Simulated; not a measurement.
# MgO (Periclase): optics runs under varied settings, part 2 of 2

Aim: run 3 optics inputs for MgO (Periclase) as typed, and read from each log whether it ends well.

Plane waves, PAW; the settings change from run to run, as each input shows. The steps go on from the part before.

**4. Try 3**

The COD entry's cell or inner coordinates are ideal or old and differ from later refinements, so a difference from it is no clean test against experiment.

input.yaml

```yaml
crystal:
  lattice:
    - [0.0, 2.1021680256, 2.1021680256]
    - [2.1021680256, 0.0, 2.1021680256]
    - [2.1021680256, 2.1021680256, 0.0]
  atoms:
    - { symbol: Mg, position: [0.0, 0.0, 0.0] }
    - { symbol: O, position: [0.5, 0.5, 0.5] }
kpoints:
  mp_grid: { grid: [6, 6, 6] }
hamiltonian:
  xc: r2scan
scf:
  occupations: { method: fixed }
output:
  optics:
    e_range: [0, 30]
    de: 0.1
    sigma: 0.25
    scissors: 0
    scheme: gaussian
    bands: { spectra_wanted_up_to: 30 }
```

Launch:

```
$ dft run input.yaml --threads 4 --pin off --max-ram 3686MiB --backend cpu --events-out ev --progress --plain --runs-dir out
```

Log:

```text
Warning: RAYON_NUM_THREADS=4 ignored (pool sized by the plan → 4); use --threads N
Engine: dft, aarch64-unknown-linux-gnu
Pseudopotentials: kind: paw
Pseudopotential: Mg, paw, valence charge 10, recommended cutoff 500 eV (meta_gga), Mg.paw
Pseudopotential: O, paw, valence charge 6, recommended cutoff 500 eV (meta_gga), O.paw
Functional definition: r2SCAN
  parameter k0 = 0.174
  parameter k1 = 0.065
  parameter a1 = 4.9479
  exchange = r2scan_x(k0 = k0, k1 = k1, a1 = a1)
  correlation = r2scan_c
Crystal: 2 atoms, lattice volume = 18.579 Å³
Basis set: ecut = 500 eV, 459 PW (Γ), exchange–correlation on 96×96×96 points (64 copies of the dense FFT grid, shifted against one another)
Bands: 12, of which v1, the nominal top of the filled ones, is band 8 counted from 1 (7 counted from 0)
Symmetry: 48 space group operations
Space group: Fm-3m (ITA 225), of the structure as read, at distance tolerance 2.6e-5 Å
k-points: 16 of 216
Non-local potential: Mg, projectors of the file, l = 0: 3, l = 1: 2, l = 2: 1
Non-local potential: O, projectors of the file, l = 0: 2, l = 1: 2, l = 2: 1
PAW form: soft (Blöchl's): semilocal exchange-correlation on the pseudo side does not see the compensation charge
PAW frozen core: Mg, regenerated for the run's functional (the file was generated under x = pbe(κ = 0.804, μ = 0.2195149727645171), c = pbe(β = 0.06672455060314922))
PAW frozen core: O, regenerated for the run's functional (the file was generated under x = pbe(κ = 0.804, μ = 0.2195149727645171), c = pbe(β = 0.06672455060314922))
PAW one-centre angular grid: Mg, 302 points (default); XC on 224 Gauss nodes
PAW one-centre angular grid: O, 302 points (default); XC on 160 Gauss nodes
Initial density: superposition of atomic densities (neutral atoms: chi_scale 0, normalization atom), corrected by the library's trained network
Initial wavefunctions: pseudopotential atomic-orbital guess
Functional: x = r2scan, c = r2scan; τ floored in thin density (d = 2e-4 eV/Å³)
SCF iter   1: F=—  HF=-2498.250604 eV  |F-HF|=—  |Δ(HF+E_count)|=         —  Δρ=9.84e-3  dr2=1.04e-2  dr2_τ=7.16e-2  ethr=1.77e-3  ⟨swp⟩=4.7  Hψ=1016  notcnv=0  defer=26
preconditioner: auto → none  [insulator: Δε(μ)=5.604 eV  Ē_g=20.077 eV  n_scr=8 (ndim 8)  ℏωp=24.4 eV  f_vac=0.000  ε∞_Penn≈2.5]
SCF iter   2: F=—  HF=-2498.334675 eV  |F-HF|=—  |Δ(HF+E_count)|=   8.41e-2  Δρ=4.74e-3  dr2=1.63e-3  dr2_τ=2.37e-4  ethr=6.51e-5  ⟨swp⟩=2.9  Hψ=505  notcnv=0  defer=30
SCF iter   3: F=—  HF=-2498.334726 eV  |F-HF|=—  |Δ(HF+E_count)|=   5.10e-5  Δρ=9.58e-4  dr2=8.99e-5  dr2_τ=1.48e-5  ethr=1.02e-5  ⟨swp⟩=3.0  Hψ=288  notcnv=0  defer=30
SCF iter   4: F=—  HF=-2498.334721 eV  |F-HF|=—  |Δ(HF+E_count)|=   5.37e-6  Δρ=2.49e-4  dr2=7.55e-6  dr2_τ=1.13e-6  ethr=5.62e-7  ⟨swp⟩=2.2  Hψ=237  notcnv=0  defer=12
SCF iter   5: F=—  HF=-2498.334719 eV  |F-HF|=—  |Δ(HF+E_count)|=   2.10e-6  Δρ=2.88e-5  dr2=7.99e-8  dr2_τ=1.93e-8  ethr=4.72e-8  ⟨swp⟩=2.0  Hψ=252  notcnv=0
SCF iter   6: F=—  HF=-2498.334718 eV  |F-HF|=—  |Δ(HF+E_count)|=   2.81e-7  Δρ=8.66e-6  dr2=2.64e-9  dr2_τ=1.05e-9  ethr=4.99e-10  ⟨swp⟩=2.1  Hψ=280  notcnv=0
SCF iter   7: F=—  HF=-2498.334718 eV  |F-HF|=—  |Δ(HF+E_count)|=   1.50e-9  Δρ=1.58e-6  dr2=4.78e-10  dr2_τ=1.85e-11  ethr=1.65e-11  ⟨swp⟩=2.0  Hψ=295  notcnv=0
SCF iter   8: F=-2498.334718 eV  HF=-2498.334718 eV  |F-HF|=4.55e-13  |Δ(HF+E_count)|=  1.07e-10  Δρ=1.23e-7  dr2=1.83e-12  dr2_τ=7.04e-14  ethr=1.00e-12  ⟨swp⟩=2.9  Hψ=777  notcnv=0
SCF 1 converged in 8 iterations: F = -2498.334718 eV  dr2 = 1.83e-12
NSCF: frozen V_eff on 16 k-points
Optics k sum: 0 of 16 k-points
[...]
NSCF: frozen V_eff on 1 k-points
NSCF: frozen V_eff on 1 k-points
output.optics: what the bands over the 26 summed would add to eps1, eps2 and the energy-loss function is held between a lower and an upper bound (5 Lanczos steps). eps1, eps2 and their loss function (loss_summed_bands) are given on every row as the summed bands alone make them. Along an axis, on a row where the two bounds hold the loss function to about 1 % of the greater of itself and 0.5 % of |1/eps|, its cell (loss_completed) is given, with the completed eps1 and eps2 that it is formed of (a cell that is left empty reads nan in the table and null in the record). The two bounds hold it so along every axis on all 301 rows up to 30.000 eV. The run works to bound the rows up to 30.000 eV and no higher ones: a peak of the loss function over that energy may be left empty with no warning. To have the run work for it, set output.optics.bands.spectra_wanted_up_to to a higher energy. perfect_screening_sum, loss_f_sum_n_eff and, beside carriers, perfect_screening_limit are those of loss_summed_bands: over the bounded function the two sums would run over rows that are not all bounded, and lack what the bands left out lay past the top of the energy grid. Bounded is said of the bands left out alone, which are those that the basis at basis.ecutwfc holds: it says nothing of that cutoff, of the k-point mesh, of what the sum inside its cells errs by (eps2_relative_error), of the factors of all_electron_strengths, nor of how far the SCF is converged. The bands left out are taken at the k-points, and what their mean over the points' cells stands off that by is in neither bound: the run's estimate of it, which the test of a row counts in, is 0.07 % of |eps| at the most among the values given; where the mean stood off by over 0.5 % the points' spread read 0.1 to 3 times that
SCF converged after 8 iterations
Free energy (F): -2498.334718 eV
Harris-Foulkes:  -2498.334718 eV  (|F-HF|=4.55e-13)
Internal energy: -2498.334718 eV  (E = F + TS)
E sigma→0 (E₀):  -2498.334718 eV
Fermi energy:    7.786496 eV
--- Per-component energies (eV) ---
  E_band       = -311.228449
  E_kinetic    = 256.749891
  E_local      = -1601.535337  (includes V_loc(G=0)·N_el)
  E_nonlocal   = 142.538467
  E_hartree    = 554.983986
  E_xc         = -103.293927
  E_vxc        = -149.070754  (∫ρ·V_xc dr)
  E_paw        = -455.984630  (= ΣΔE_a)
  E_vpaw       = -79.516681  (= ΣTr[D̂ρ^β])
  E_aug_tail   = 0.001032  (compensation charges beyond the density's cutoff)
  E_vtau       = 9.636949  (kinetic-family band-sum trace: ∫τ·v_τ [+ j·A + Jᵃ·Aᵃ] dr)
  E_ewald      = -1291.736051
  E_core_change = -0.058149  (= ΣΔE_core)
  E_smearing   = -0.000000  (= −TS)
  E_closure    = 0.000000  (closes the sum)
  Σ components = -2498.334718   (vs F -2498.334718, Δ=0.00e0)
--- Band table (eV; the first three rows and the last of 16) ---
  k-point 0: bands = ["-67.1172", "-32.1959", "-32.1959", "-32.1959", "-10.4447", "7.7865", "7.7865", "7.7865", "13.4711", "24.6429", "24.6429", "24.6429"]
  k-point 1: bands = ["-67.1152", "-32.2181", "-32.1980", "-32.1980", "-10.1543", "6.3074", "7.6056", "7.6056", "14.8843", "22.3312", "25.2591", "25.2591"]
  k-point 2: bands = ["-67.1110", "-32.2619", "-32.2021", "-32.2021", "-9.5084", "4.1202", "7.2667", "7.2667", "16.4319", "21.2737", "25.5718", "25.5718"]
  k-point 15: bands = ["-67.1062", "-32.2574", "-32.2355", "-32.2264", "-8.8843", "4.2203", "5.5349", "6.1038", "19.3390", "20.4609", "21.4489", "25.6150"]
```

Run time: 3.9 s. Hardware: 4 threads of Arm Neoverse N1, shared host; peak memory 0.48 GiB.

optics.tsv begins:

```
# eps_inf(xx yy zz) = 2.964003 2.964003 2.964003
# eps_inf_bands = all
# eps_inf_summed_bands(xx yy zz) = 2.924373 2.924373 2.924373
# eps_inf_completed(xx yy zz) = 2.964003 2.964003 2.964003
# eps2_relative_error = 0.0019
# eps_inf_relative_error = 0.0040
# f_sum_n_eff(xx yy zz) = 8.954938 8.954938 8.954938 of n_electrons = 16.000000
# n_bands = 26
# n_bands_set_by = photon_energy
# valid_up_to_ev = 49.766309
# least_direct_gap_ev = 5.684608e0 at k(fractional) = 0.000000 0.000000 0.000000, k_point = 0, channel = 0, bands = 7 8 (counted from 0)
```

The dielectric function from optics.tsv (isotropic), one row in 16 (narrow peaks fall between the rows):

```tsv
E (eV)	ε₂ xx	ε₁ xx
5.10	0.00	3.50
6.70	0.74	3.91
8.30	1.20	4.13
9.90	3.19	3.65
11.50	3.22	4.05
13.10	3.05	0.68
14.70	1.65	0.92
16.30	3.03	1.42
17.90	2.63	-0.20
19.50	2.26	-0.96
21.10	0.66	-0.25
22.70	0.70	-0.17
24.30	0.42	0.12
25.90	0.28	0.30
27.50	0.22	0.47
29.10	0.15	0.66
```

Tallest peaks of ε₂: 3.2 at 9.80 eV, 5.2 at 12.10 eV, 3.4 at 16.60 eV.

**5. How the runs ended**

This closing draws on all 2 parts.

| try | settings | ended | result | time |
| --- | --- | --- | --- | --- |
| 1 | LDA, 6×6×6, gaussian width 0.25 eV, scissors 0 eV | converged | ε∞ 3.33; tallest peak of ε₂: 6.0 at 10.95 eV | 3.1 s |
| 2 | LDA, 10×10×10, fermi-dirac width 0.15 eV, scissors 1 eV | converged | ε∞ 3.14; tallest peak of ε₂: 4.3 at 9.95 eV (range ends at 10.0 eV) | 4.9 s |
| 3 | r2SCAN, 6×6×6, gaussian width 0.25 eV, scissors 0 eV | converged | ε∞ 2.96; tallest peak of ε₂: 5.2 at 12.10 eV | 3.9 s |

3 converged. Among the runs without a faulty setting ε∞ spans 2.96 (r2SCAN, scissors 0 eV) to 3.33 (LDA, scissors 0 eV); the bands summed and other settings may differ too, as the inputs show. These numbers test the settings; they aren't properties of the solid.
